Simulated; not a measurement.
The system is VClO.

```
V Cl O
1.0
     3.30000    0.00000    0.00000
     0.00000    3.78000    0.00000
     0.00000    0.00000    7.91000
V Cl O
2 2 2
Direct
  0.50000 0.00000 0.88520
  0.00000 0.50000 0.11480
  0.00000 0.00000 0.67210
  0.50000 0.50000 0.32790
  0.00000 0.00000 0.04580
  0.50000 0.50000 0.95420
```

- Program: an electronic-structure code
- Task: relaxation of cell and atoms
- Functional: PBEsol
- Potentials or basis: built-in PAW
- Cutoff: 420 eV (not typed: the program's choice for these potentials)
- k mesh: 8 × 7 × 4
- Occupations: fermi-dirac, width 0.05 eV
- Spin: collinear spin, ferromagnetic start
- Starting moments: [2.0, 2.0, 0.0, 0.0, 0.0, 0.0] μB

At the start: volume 16.44 Å³/atom.

Task: How do energy, volume and symmetry change on relaxing?

Result: It ends after 13 steps and the volume is 16.77 Å³/atom (+2.0 %); space group Pmmn (No. 59, to 0.05 Å); moment 4.00 μB per cell.

The path:
```
step  energy change (eV)  largest force (eV/Å)  volume (Å³)
   1              0.0000                0.2904        98.67
   2             -0.0320                0.1859        99.78
   3             -0.0444                0.1151        99.84
   4             -0.0498                0.0845       100.39
   5             -0.0560                0.1011       100.68
   6             -0.0589                0.0221       100.18
   7             -0.0600                0.0230        99.97
   8             -0.0601                0.0123        99.95
   9             -0.0602                0.0055        99.94
  10             -0.0629                0.0053        99.94
  11             -0.0623                0.0013       100.38
  12             -0.0619                0.0031       100.63
  13             -0.0632                0.0031       100.63
```

Final structure:
```
V Cl O
1.0
     3.27260    0.00000    0.00000
     0.00000    3.82932    0.00000
     0.00000    0.00000    8.02987
V Cl O
2 2 2
Direct
  0.50000 0.00000 0.89886
  0.00000 0.50000 0.10114
  0.00000 0.00000 0.69084
  0.50000 0.50000 0.30916
  0.00000 0.00000 0.05621
  0.50000 0.50000 0.94379
```

Caveat: the plane-wave basis is chosen anew once the cell has moved, so the energies of steps on either side of that aren't comparable; this functional lacks dispersion, which binds the layers, so the pressure and a relaxed spacing across them are unreliable; the PAW data sets come from PBE, with cores solved anew for the run's functional, which leaves a small shift of forces and pressure.

Time and hardware: the PBEsol cell relaxation behind this (6 atoms in its input) needed 3.5 min (wall time) on 2 threads of Arm Neoverse V2, with a peak memory of 0.6 GiB. The command was `dft run input.yaml --threads 2 --pin off --max-ram 5632MiB --backend cpu --events-out ev --progress --plain --runs-dir out`. The host was shared with other jobs. The program was a development build.
